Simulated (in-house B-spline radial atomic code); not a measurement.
# Fr⁶⁺: density, ELF and screening along the radius

How do the shells of Fr⁶⁺ show in real space, and how much do the settings move them?

Program: in-house B-spline radial atomic code version 1. Level of theory: several methods, spin-polarised, as named in each step; spherical all-electron atom at the radial basis limit. These are calculated values, not measurements, unless marked.

### 1 The system

| Quantity | Value |
| --- | --- |
| element | francium (Z = 87) |
| charge | +6 |
| electrons | 81 |
| configuration | [Xe] 4f14 5d10 6s2 6p1 |
| nucleus | point (non-relativistic runs) or finite (X2C runs) |

The outer shells:

[Xe] 4f14 5d10 6s2 6p1
```
[Xe] core
4f [↑↓][↑↓][↑↓][↑↓][↑↓][↑↓][↑↓]
5d [↑↓][↑↓][↑↓][↑↓][↑↓]
6s [↑↓]
6p [↑ ][  ][  ]
```

Where spins are not typed, each open shell is filled with up spins first.

### 2 LDA (VWN5), X2C

Input settings:

```ini
Z = 87
electrons = 81.0
configuration = [Xe] 4f14 5d10 6s2 6p1
hamiltonian = x2c
method = lda,vwn
spin_polarised = True
nucleus = fermi
rms_radius = 5.6951
mass_number = 223
atomic_mass = 223.019734241
speed_of_light = 137.035999084
```

Run with:

```sh
$ python run_scf.py task.json out
```

One command runs all members of the session, one after another, from task.json.

Results of the run (chosen fields of its result record, rounded):

```text
{
  "status": "converged",
  "scf [iteration, energy, orbital gradient]": [
    [1, -24234.7789548, 1.12],
    [2, -24240.991765, 0.353],
    [3, -24243.1252422, 0.0826],
    [4, -24243.237224, 0.024],
    [5, -24243.2476948, 0.0102],
    [6, -24243.2495694, 0.000946],
    [7, -24243.2495782, 0.000363],
    [8, -24243.249581, 7.88e-06],
    [9, -24243.249581, 4.54e-07]
  ],
  "energy [hartree]": {"total": -24243.249581, "kinetic": 28890.2418732, "nuclear": -61728.1261571, "coulomb": 9017.07186762, "xc": -422.437164641},
  "orbitals [hartree, bohr; first row names the columns]": [
    ["name", "occ", "eps", "<r>", "<r^2>", "<1/r>", "r_max"],
    ["1s up", 1.0, -3707.5436, 0.013908, 0.00027683, 126.48, 0.0079156],
    ["1s down", 1.0, -3707.542, 0.013908, 0.00027683, 126.48, 0.0079156],
    ["2s up", 1.0, -680.21689, 0.061303, 0.0045221, 30.035, 0.05237],
    ["2s down", 1.0, -680.21608, 0.061303, 0.0045221, 30.035, 0.05237],
    ["2p up", 3.0, -579.62238, 0.056439, 0.0039176, 22.99, 0.043479],
    ["2p down", 3.0, -579.62117, 0.056439, 0.0039176, 22.989, 0.043479],
    ["3s up", 1.0, -169.72507, 0.15999, 0.02944, 10.68, 0.14861],
    ["3s down", 1.0, -169.7241, 0.15999, 0.02944, 10.68, 0.14861],
    ["3p up", 3.0, -141.20505, 0.1625, 0.030748, 8.8395, 0.14931],
    ["3p down", 3.0, -141.20397, 0.1625, 0.030748, 8.8395, 0.14931],
    ["3d up", 5.0, -112.54582, 0.14836, 0.025751, 8.0766, 0.12198],
    ["3d down", 5.0, -112.54483, 0.14836, 0.025751, 8.0766, 0.12198],
    ["4s up", 1.0, -42.943303, 0.35043, 0.13879, 4.4808, 0.33243],
    ["4s down", 1.0, -42.941795, 0.35043, 0.13878, 4.4808, 0.33243],
    ["4p up", 3.0, -33.536756, 0.37402, 0.15909, 3.8124, 0.35143],
    ["4p down", 3.0, -33.535129, 0.37402, 0.15908, 3.8125, 0.35143],
    ["4d up", 5.0, -22.86006, 0.39166, 0.17685, 3.3897, 0.3567],
    ["4d down", 5.0, -22.858288, 0.39164, 0.17683, 3.3898, 0.3567],
    ["5s up", 1.0, -10.607865, 0.74939, 0.62834, 1.9132, 0.70437],
    ["5s down", 1.0, -10.603891, 0.74931, 0.62815, 1.9133, 0.70438],
    ["5p up", 3.0, -7.7900634, 0.8426, 0.79774, 1.6138, 0.77983],
    ["5p down", 3.0, -7.7854136, 0.84219, 0.79683, 1.6143, 0.77984],
    ["4f up", 7.0, -11.487705, 0.39724, 0.18641, 3.0188, 0.31395],
    ["4f down", 7.0, -11.485829, 0.39722, 0.18638, 3.019, 0.31395],
    ["5d up", 5.0, -4.5752674, 1.0204, 1.1837, 1.2903, 0.90545],
    ["5d down", 5.0, -4.5664984, 1.018, 1.1776, 1.293, 0.90498],
    ["6s up", 1.0, -3.3341503, 1.6292, 2.9448, 0.81646, 1.5259],
    ["6s down", 1.0, -3.3016859, 1.6244, 2.9293, 0.82024, 1.5209],
    ["6p up", 1.0, -2.6008507, 1.8911, 3.9697, 0.68534, 1.7701]
  ],
  "sum_r [bohr^k]": {"-1": 742.8863, "1": 37.58015, "2": 33.83446},
  "radius_at_0.001 [bohr]": 3.144,
  "radius_enclosing_fraction [bohr]": {"0.5": 0.3282, "0.9": 1.073, "0.99": 2.076},
  "slater [hartree]": {
    "F0(6s up,6s up)": 0.55115,
    "F0(6s up,6s down)": 0.55195,
    "F0(6s up,6p up)": 0.50696,
    "G1(6s up,6p up)": 0.32767,
    "F0(6s down,6s down)": 0.55276,
    "F0(6s down,6p up)": 0.50751,
    "F0(6p up,6p up)": 0.47482,
    "F2(6p up,6p up)": 0.26315
  }
}
```

Wall time 0.18 s (1 thread, shared host).

radius_at_0.001 is where the density falls to 0.001 electrons per bohr³.

The record's radial tables, every 2nd point:

```tsv
r (bohr)	4πr²n (1/bohr)	ELF	screened charge r·V (e)	reduced gradient s	4πr²(n↑−n↓)
0.00316	86.37	0.9982	84.78	0.7110	-0.00003
0.00490	114.3	0.9938	83.67	0.6892	0.0004232
0.00758	130.1	0.9668	82.10	0.7225	0.002066
0.0117	122.9	0.7696	79.91	0.7719	0.006752
0.0182	108.3	0.3457	76.81	0.6141	0.01684
0.0281	130.6	0.4753	72.56	0.2959	0.02699
0.0435	167.7	0.7424	66.86	0.3662	0.01629
0.0674	139.8	0.4443	59.70	0.4657	-0.002664
0.104	146.9	0.5205	51.00	0.2037	0.04009
0.161	136.8	0.6306	41.10	0.4371	0.009945
0.250	96.60	0.3819	30.75	0.1770	0.06471
0.387	96.40	0.6965	20.95	0.3939	0.01172
0.599	37.77	0.3185	13.91	0.4467	0.1854
0.927	25.18	0.6687	9.027	0.4819	-0.007247
1.43	8.030	0.3983	6.721	0.8689	0.5533
2.22	1.449	0.4219	6.071	1.825	0.5557
3.44	0.05066	0.04332	6.001	8.502	0.03471
5.32	0.00009	0.00002	6.000	102.6	0.00008
```

### 3 PBE, X2C

Changes to the settings of step 2:

```diff
@@ -4,3 +4,3 @@
 hamiltonian = x2c
-method = lda,vwn
+method = pbe,pbe
 spin_polarised = True
```

Result record:

```text
{
  "status": "converged",
  "iterations": 9,
  "energy [hartree]": {"total": -24257.4980936, "kinetic": 28921.6475308, "nuclear": -61760.6571267, "coulomb": 9018.34408492, "xc": -436.832582586},
  "orbitals [hartree, bohr; first row names the columns]": [
    ["name", "occ", "eps", "<r>"],
    ["1s up", 1.0, -3710.893, 0.013895],
    ["1s down", 1.0, -3710.8915, 0.013895],
    ["2s up", 1.0, -680.76398, 0.061259],
    ["2s down", 1.0, -680.76338, 0.061259],
    ["2p up", 3.0, -579.74582, 0.056426],
    ["2p down", 3.0, -579.74471, 0.056426],
    ["3s up", 1.0, -169.86872, 0.15985],
    ["3s down", 1.0, -169.86785, 0.15985],
    ["3p up", 3.0, -141.22987, 0.16243],
    ["3p down", 3.0, -141.22888, 0.16243],
    ["3d up", 5.0, -112.53236, 0.14833],
    ["3d down", 5.0, -112.53146, 0.14833],
    ["4s up", 1.0, -43.006539, 0.35015],
    ["4s down", 1.0, -43.005113, 0.35015],
    ["4p up", 3.0, -33.564226, 0.37374],
    ["4p down", 3.0, -33.562708, 0.37374],
    ["4d up", 5.0, -22.860845, 0.39143],
    ["4d down", 5.0, -22.859149, 0.39141],
    ["5s up", 1.0, -10.59795, 0.75003],
    ["5s down", 1.0, -10.593812, 0.74998],
    ["5p up", 3.0, -7.7835661, 0.84307],
    ["5p down", 3.0, -7.7790149, 0.84262],
    ["4f up", 7.0, -11.468678, 0.3972],
    ["4f down", 7.0, -11.466828, 0.39717],
    ["5d up", 5.0, -4.5685753, 1.0199],
    ["5d down", 5.0, -4.5592456, 1.017],
    ["6s up", 1.0, -3.3166641, 1.6304],
    ["6s down", 1.0, -3.2785972, 1.6266],
    ["6p up", 1.0, -2.5848731, 1.8967]
  ],
  "sum_r [bohr^k]": {"-1": 743.347, "1": 37.5791, "2": 33.84991}
}
```

Wall time 0.19 s (1 thread, shared host).

Fields along the radius, from the same record (one point in 4):

```tsv
r (bohr)	4πr²n (1/bohr)	ELF	screened charge r·V (e)	reduced gradient s	4πr²(n↑−n↓)
0.00317	86.77	0.9981	84.77	0.7110	-0.00001
0.00759	130.2	0.9666	82.09	0.7231	0.002067
0.0182	108.3	0.3450	76.81	0.6141	0.01664
0.0436	167.8	0.7428	66.83	0.3673	0.01580
0.104	146.9	0.5208	51.00	0.2031	0.03901
0.250	96.52	0.3815	30.75	0.1759	0.06291
0.600	37.56	0.3173	13.89	0.4450	0.1846
1.44	7.824	0.3935	6.702	0.8784	0.5717
3.45	0.05163	0.04366	6.001	8.340	0.03568
```

### 4 Hartree-Fock, X2C

Changes to the settings of step 3:

```diff
@@ -4,3 +4,3 @@
 hamiltonian = x2c
-method = pbe,pbe
+method = hf
 spin_polarised = True
```

Result record:

```text
{
  "status": "converged",
  "iterations": 10,
  "energy [hartree]": {"total": -24250.8000347, "kinetic": 28907.9632533, "nuclear": -61747.5918179, "coulomb": 9018.8268289, "exact_exchange": -429.998298927},
  "orbitals [hartree, bohr; first row names the columns]": [
    ["name", "occ", "eps", "<r>"],
    ["1s up", 1.0, -3740.5403, 0.01389],
    ["1s down", 1.0, -3740.5374, 0.01389],
    ["2s up", 1.0, -692.45431, 0.061214],
    ["2s down", 1.0, -692.45318, 0.061214],
    ["2p up", 3.0, -589.53532, 0.056438],
    ["2p down", 3.0, -589.53263, 0.056438],
    ["3s up", 1.0, -175.6183, 0.15958],
    ["3s down", 1.0, -175.61585, 0.15958],
    ["3p up", 3.0, -146.06612, 0.16227],
    ["3p down", 3.0, -146.06251, 0.16227],
    ["3d up", 5.0, -116.37409, 0.14841],
    ["3d down", 5.0, -116.37267, 0.14841],
    ["4s up", 1.0, -45.96929, 0.34978],
    ["4s down", 1.0, -45.964153, 0.34979],
    ["4p up", 3.0, -36.089032, 0.37267],
    ["4p down", 3.0, -36.083017, 0.37269],
    ["4d up", 5.0, -24.772976, 0.39007],
    ["4d down", 5.0, -24.769964, 0.39004],
    ["5s up", 1.0, -11.674503, 0.75551],
    ["5s down", 1.0, -11.6607, 0.75594],
    ["5p up", 3.0, -8.6326848, 0.84704],
    ["5p down", 3.0, -8.6195024, 0.84699],
    ["4f up", 7.0, -12.621198, 0.39616],
    ["4f down", 7.0, -12.618986, 0.39613],
    ["5d up", 5.0, -4.9855072, 1.0174],
    ["5d down", 5.0, -4.9743228, 1.0135],
    ["6s up", 1.0, -3.5202155, 1.654],
    ["6s down", 1.0, -3.4115733, 1.6462],
    ["6p up", 1.0, -2.7603444, 1.9158]
  ],
  "sum_r [bohr^k]": {"-1": 743.1412, "1": 37.61225, "2": 34.01662}
}
```

Run time: 0.3 s. Hardware: 1 thread, shared host.

The record's radial tables, every 4th point:

```tsv
r (bohr)	4πr²n (1/bohr)	ELF	screened charge r·V (e)	reduced gradient s	4πr²(n↑−n↓)
0.00317	86.69	0.9982	84.77	0.7100	-0.00007
0.00761	130.3	0.9665	82.08	0.7231	0.002021
0.0183	108.2	0.3418	76.76	0.6102	0.01683
0.0438	168.0	0.7437	66.76	0.3691	0.01503
0.105	147.8	0.5318	50.79	0.2025	0.03814
0.252	96.91	0.3901	30.55	0.1685	0.06211
0.605	36.83	0.3121	13.79	0.4382	0.1857
1.45	7.547	0.3779	6.697	0.8949	0.5613
3.48	0.05172	0.04900	6.001	8.357	0.03518
```

### 5 revTPSS, X2C

Changes to the settings of step 4:

```diff
@@ -4,3 +4,3 @@
 hamiltonian = x2c
-method = hf
+method = revtpss,revtpss
 spin_polarised = True
```

Result record:

```text
{
  "status": "converged",
  "iterations": 9,
  "energy [hartree]": {"total": -24254.3549779, "kinetic": 28914.6417416, "nuclear": -61752.658568, "coulomb": 9017.31167387, "xc": -433.649825412},
  "orbitals [hartree, bohr; first row names the columns]": [
    ["name", "occ", "eps", "<r>"],
    ["1s up", 1.0, -3712.963, 0.013892],
    ["1s down", 1.0, -3712.9616, 0.013892],
    ["2s up", 1.0, -681.03588, 0.061248],
    ["2s down", 1.0, -681.03532, 0.061248],
    ["2p up", 3.0, -579.7792, 0.056431],
    ["2p down", 3.0, -579.77808, 0.056431],
    ["3s up", 1.0, -169.98119, 0.15981],
    ["3s down", 1.0, -169.98034, 0.15981],
    ["3p up", 3.0, -141.26774, 0.16243],
    ["3p down", 3.0, -141.26675, 0.16243],
    ["3d up", 5.0, -112.53936, 0.14835],
    ["3d down", 5.0, -112.53843, 0.14835],
    ["4s up", 1.0, -43.071384, 0.35015],
    ["4s down", 1.0, -43.070259, 0.35015],
    ["4p up", 3.0, -33.604454, 0.37374],
    ["4p down", 3.0, -33.603242, 0.37374],
    ["4d up", 5.0, -22.877289, 0.39146],
    ["4d down", 5.0, -22.875734, 0.39144],
    ["5s up", 1.0, -10.619725, 0.75116],
    ["5s down", 1.0, -10.61606, 0.75126],
    ["5p up", 3.0, -7.8048218, 0.84386],
    ["5p down", 3.0, -7.801416, 0.84356],
    ["4f up", 7.0, -11.467724, 0.39728],
    ["4f down", 7.0, -11.46577, 0.39724],
    ["5d up", 5.0, -4.5773517, 1.0196],
    ["5d down", 5.0, -4.56856, 1.0164],
    ["6s up", 1.0, -3.3155274, 1.6313],
    ["6s down", 1.0, -3.2680994, 1.6259],
    ["6p up", 1.0, -2.5778495, 1.894]
  ],
  "sum_r [bohr^k]": {"-1": 743.2386, "1": 37.58132, "2": 33.84689}
}
```

Wall time 0.33 s (1 thread, shared host).

Meta-GGA runs start from a PBE run whose iterations are not counted.

The record's radial tables, every 4th point:

```tsv
r (bohr)	4πr²n (1/bohr)	ELF	screened charge r·V (e)	reduced gradient s	4πr²(n↑−n↓)
0.00316	86.55	0.9982	84.78	0.7109	-0.00007
0.00758	130.3	0.9669	82.10	0.7229	0.002016
0.0182	108.2	0.3446	76.81	0.6144	0.01686
0.0435	167.8	0.7430	66.86	0.3664	0.01597
0.104	146.9	0.5207	51.00	0.2030	0.03907
0.250	96.53	0.3813	30.75	0.1757	0.06253
0.599	37.63	0.3157	13.92	0.4458	0.1855
1.44	7.819	0.3927	6.702	0.8764	0.5672
3.44	0.05243	0.04439	6.001	8.259	0.03581
```

### 6 exchange-only LDA, X2C

Changes to the settings of step 5:

```diff
@@ -4,3 +4,3 @@
 hamiltonian = x2c
-method = revtpss,revtpss
+method = lda,
 spin_polarised = True
```

Result record:

```text
{
  "status": "converged",
  "iterations": 9,
  "energy [hartree]": {"total": -24234.3346062, "kinetic": 28887.796128, "nuclear": -61723.2072718, "coulomb": 9014.53152993, "xc": -413.454992259},
  "orbitals [hartree, bohr; first row names the columns]": [
    ["name", "occ", "eps", "<r>"],
    ["1s up", 1.0, -3707.4094, 0.013908],
    ["1s down", 1.0, -3707.4079, 0.013908],
    ["2s up", 1.0, -680.10743, 0.061304],
    ["2s down", 1.0, -680.10669, 0.061304],
    ["2p up", 3.0, -579.51246, 0.05644],
    ["2p down", 3.0, -579.51131, 0.05644],
    ["3s up", 1.0, -169.62905, 0.15999],
    ["3s down", 1.0, -169.62811, 0.15999],
    ["3p up", 3.0, -141.10929, 0.1625],
    ["3p down", 3.0, -141.10825, 0.1625],
    ["3d up", 5.0, -112.44955, 0.14836],
    ["3d down", 5.0, -112.4486, 0.14836],
    ["4s up", 1.0, -42.855121, 0.35045],
    ["4s down", 1.0, -42.853628, 0.35045],
    ["4p up", 3.0, -33.449339, 0.37406],
    ["4p down", 3.0, -33.447714, 0.37405],
    ["4d up", 5.0, -22.773446, 0.39171],
    ["4d down", 5.0, -22.771665, 0.3917],
    ["5s up", 1.0, -10.530586, 0.74962],
    ["5s down", 1.0, -10.526432, 0.74951],
    ["5p up", 3.0, -7.7144862, 0.84308],
    ["5p down", 3.0, -7.7093869, 0.84254],
    ["4f up", 7.0, -11.401919, 0.39736],
    ["4f down", 7.0, -11.400031, 0.39733],
    ["5d up", 5.0, -4.5036331, 1.0222],
    ["5d down", 5.0, -4.4930052, 1.0189],
    ["6s up", 1.0, -3.2790706, 1.6357],
    ["6s down", 1.0, -3.2351595, 1.627],
    ["6p up", 1.0, -2.5529925, 1.9021]
  ],
  "sum_r [bohr^k]": {"-1": 742.8293, "1": 37.61914, "2": 33.95758}
}
```

Wall time 0.18 s (1 thread, shared host).

The record's radial tables, every 4th point:

```tsv
r (bohr)	4πr²n (1/bohr)	ELF	screened charge r·V (e)	reduced gradient s	4πr²(n↑−n↓)
0.00317	86.58	0.9981	84.77	0.7107	-0.0001568
0.00759	130.1	0.9667	82.09	0.7227	0.001896
0.0182	108.3	0.3457	76.81	0.6142	0.01648
0.0436	167.7	0.7425	66.83	0.3671	0.01519
0.105	147.8	0.5312	50.80	0.2039	0.03824
0.251	96.81	0.3869	30.66	0.1746	0.06101
0.601	37.58	0.3195	13.88	0.4439	0.1779
1.44	7.854	0.3956	6.710	0.8745	0.5584
3.46	0.05053	0.04355	6.001	8.442	0.03515
```

### 7 Results

| run | total energy (hartree) | highest level (eV) | radius holding 50 / 90 / 99 % (bohr) | radius at n = 0.001 (bohr) | ELF minima on the full grid (bohr) |
| --- | --- | --- | --- | --- | --- |
| LDA (VWN5), X2C | -24243.2496 | -70.773 | 0.328 / 1.07 / 2.08 | 3.14 | 0.023, 0.084, 0.20, 0.60, 1.8 |
| PBE, X2C | -24257.4981 | -70.338 | 0.328 / 1.07 / 2.08 | 3.15 | 0.023, 0.084, 0.20, 0.60, 1.4 |
| Hartree-Fock, X2C | -24250.8000 | -75.113 | 0.328 / 1.07 / 2.10 | 3.18 | 0.023, 0.084, 0.20, 0.60, 1.4 |
| revTPSS, X2C | -24254.3550 | -70.147 | 0.328 / 1.07 / 2.08 | 3.15 | 0.023, 0.084, 0.20, 0.60, 1.4 |
| exchange-only LDA, X2C | -24234.3346 | -69.470 | 0.328 / 1.07 / 2.08 | 3.16 | 0.023, 0.084, 0.20, 0.60, 1.8 |

In the first run ELF has 5 minima on the grid, which mark the borders between shells. On the record's full grid the screened charge (r times the electrostatic potential) falls from 86.8 near the nucleus to 6.00 at 6.6 bohr; far out it tends to the net charge, 6. The grid is coarse (about 24 % a step), so the places of minima are rough. For X2C runs ELF uses the non-relativistic kinetic energy density, and the fields carry no picture-change correction.
